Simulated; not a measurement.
# ZrAu: from a guess to a relaxed structure, part 3 of 3

The task: take a trial cell of ZrAu to zero force and stress.

DFT PBE, scalar-relativistic, plane waves, PAW.

## (4) Spin check on a coarse mesh

Contents of input.yaml:

```yaml
crystal:
  lattice:
    - [2.9167535368, 0.0, 0.0]
    - [0.0, 4.813580461, 0.0]
    - [0.0, 0.0, 23.8]
  atoms:
    - { symbol: Zr, position: [0.5, 0.5, 0.2941176471], spin: 1.0 }
    - { symbol: Au, position: [0.0, 0.0, 0.2941176471] }
  periodic: [true, true, false]
basis:
  ecutwfc: 420
kpoints:
  mp_grid: { grid: [6, 4, 1] }
hamiltonian:
  xc: pbe
scf:
  occupations: { method: gaussian, width: 0.1 }
  lower_state_search: "off"
output:
  forces: true
  stress: true
  eigenvalues: true
  populations: true
magnetization:
  spin_polarized: true
```

Started as:

```console
$ dft run input.yaml --threads 1 --pin off --max-ram 2048MiB --backend cpu --events-out ev --progress --plain --runs-dir out
```

Log, cut to the lines that bear on the results:

```text
[...]
SCF converged after 21 iterations
Magnetization: -0.0000 μB (15.5000 up, 15.5000 down)
Absolute magnetization: 0.0000 μB (∫|ρ↑−ρ↓|, with the PAW one-centre terms)
Spin contamination: 0.0000 ħ² per cell (⟨S²⟩ above its minimum at these occupations)
Per-site moments (μB) at R_I (Å): [(-4.588966939371906e-6, 1.1608414035819254), (4.7615623642498475e-7, 1.1608414035819254)]
Free energy (F): -17331.533971 eV
[...]
--- 2D stress c σ (N/m, compression-positive) ---
       -0.019500       0.000000       0.000000
        0.000000       0.079733       0.000000
        0.000000       0.000000       0.000000
  P = ½ c Tr σ = 0.0301 N/m
--- Band table (eV; the first three rows and the last of 24) ---
[... band rows left out ...]
[...]
--- Löwdin populations: 2 sites ---
  site symbol       q [e]    m [muB]
     0     Zr     11.9623    -0.0000
     1     Au     18.7860    -0.0000
  spilling = 0.008119 (of n_electrons = 31.000000)
```

Wall time 27 s (1 thread of Arm Neoverse V1, shared host); peak memory 0.58 GiB.

Site by site:

| atom | Löwdin electrons |
| --- | --- |
| Zr1 | 11.96 |
| Au2 | 18.79 |

The Löwdin counts miss 0.25 of the 31 electrons, which the atomic orbitals do not span, so they are no charges.

The same cell is solved with trial moments on Zr. The largest site moment that stays is 0.00 μB and the cell's total 0.00 μB. The workflow keeps spin only above 0.25 μB on a site, so the next run goes without spin.

## (5) Full relaxation

The end of the coarse run is the new start.

Contents of input.yaml:

```yaml
crystal:
  lattice:
    - [2.9167535368, 0.0, 0.0]
    - [0.0, 4.813580461, 0.0]
    - [0.0, 0.0, 23.8]
  atoms:
    - { symbol: Zr, position: [0.5, 0.5, 0.2941176471] }
    - { symbol: Au, position: [0.0, 0.0, 0.2941176471] }
  periodic: [true, true, false]
basis:
  ecutwfc: 420
kpoints:
  mp_grid: { grid: [18, 12, 1] }
hamiltonian:
  xc: pbe
scf:
  occupations: { method: gaussian, width: 0.1 }
output:
  forces: true
  stress: true
  eigenvalues: true
relax:
  adjacent_minimum: "off"
  f_tol: 0.01
  max_steps: 80
  cell: { stress_2d_tol: 0.02 }
```

Started as:

```console
$ dft run input.yaml --threads 1 --pin off --max-ram 2048MiB --backend cpu --events-out ev --progress --plain --runs-dir out
```

Log, cut to the lines that bear on the results:

```text
Warning: RAYON_NUM_THREADS=1 ignored (pool sized by the plan → 1); use --threads N
[...]
Pseudopotentials: kind: paw
Pseudopotential: Zr, paw, valence charge 12, recommended cutoff 420 eV (normal), Zr.paw
Pseudopotential: Au, paw, valence charge 19, recommended cutoff 420 eV (normal), Au.paw
Functional definition: PBE
[...]
Crystal: 2 atoms, lattice volume = 334.153 Å³
[...]
[... band rows left out ...]
[...]
--- Relaxed structure (4 steps of the walk, 4 accepted, 1 SCFs on fresh bases) ---
  F+E_penalty+E_count = -17331.57004541 eV   max|allowed force component| = 1.712e-28 eV/Å   (the final SCF, on the basis selected at the relaxed cell)
  cell:  # Å, volume = 334.1316 Å³
    - [2.8721790375872294, 0.0, 0.0]
    - [0.0, 4.887976388998667, 0.0]
    - [0.0, 0.0, 23.8]
  atoms:
    - { symbol: Zr, position: [0.5, 0.5000000000000001, 0.2941176471] }
    - { symbol: Au, position: [-5.1585872788664754e-37, 0.0, 0.2941176471] }
```

Run time: 2.7 min. Hardware: 1 thread of Arm Neoverse V1, shared host; peak memory 0.74 GiB.

The steps of the relaxation:

| step | energy from step 1 (eV/cell) | largest force component (eV/Å) | area (Å²) |
| --- | --- | --- | --- |
| 1 | 0.0000 | 0.0000 | 14.040 |
| 2 | -0.0023 | 0.0000 | 14.068 |
| 3 | -0.0046 | 0.0000 | 14.019 |
| 4 | -0.0047 | 0.0000 | 14.039 |
| 5 | -0.0047 | 0.0000 | 14.039 |

Step 1 is the start. The plane-wave basis is chosen anew at step 5, where the geometry repeats and the energy can jump.

|  | before | after |
| --- | --- | --- |
| a (Å) | 2.917 | 2.872 |
| b (Å) | 4.814 | 4.888 |
| γ (°) | 90.0 | 90.0 |
| area (Å²/atom) | 7.02 | 7.02 |
| thickness between outermost nuclei (Å) | 0.00 | 0.00 |
| shortest distance (Å) | 2.814 | 2.835 |
| layer group | pmmm (No. 37) | pmmm (No. 37) |

## (6) Results

The summary covers parts 1 to 3. Changes of volume or cell count from the first structure of part 1.

| quantity | value |
| --- | --- |
| symmetry at the end (tolerance 0.05 Å) | layer group pmmm (No. 37) |
| relaxed cell | a = 2.872 Å, b = 4.888 Å, γ = 90.0° |
| area | 7.02 Å²/atom |
| thickness between outermost nuclei | 0.00 Å |
| energy over the elements | +0.80 eV/atom |
| gap on the mesh | none (metal) |

**Reading.** The layer group pmmm (No. 37) is kept, and the area per atom shrinks by 12.0 % from the first guess. With a positive formation energy it can't be a ground state. No finished test with a distortion of lower symmetry is shown, so the end may be a saddle point. Spin-orbit coupling is left out for Au. Other magnetic orders were not searched. 
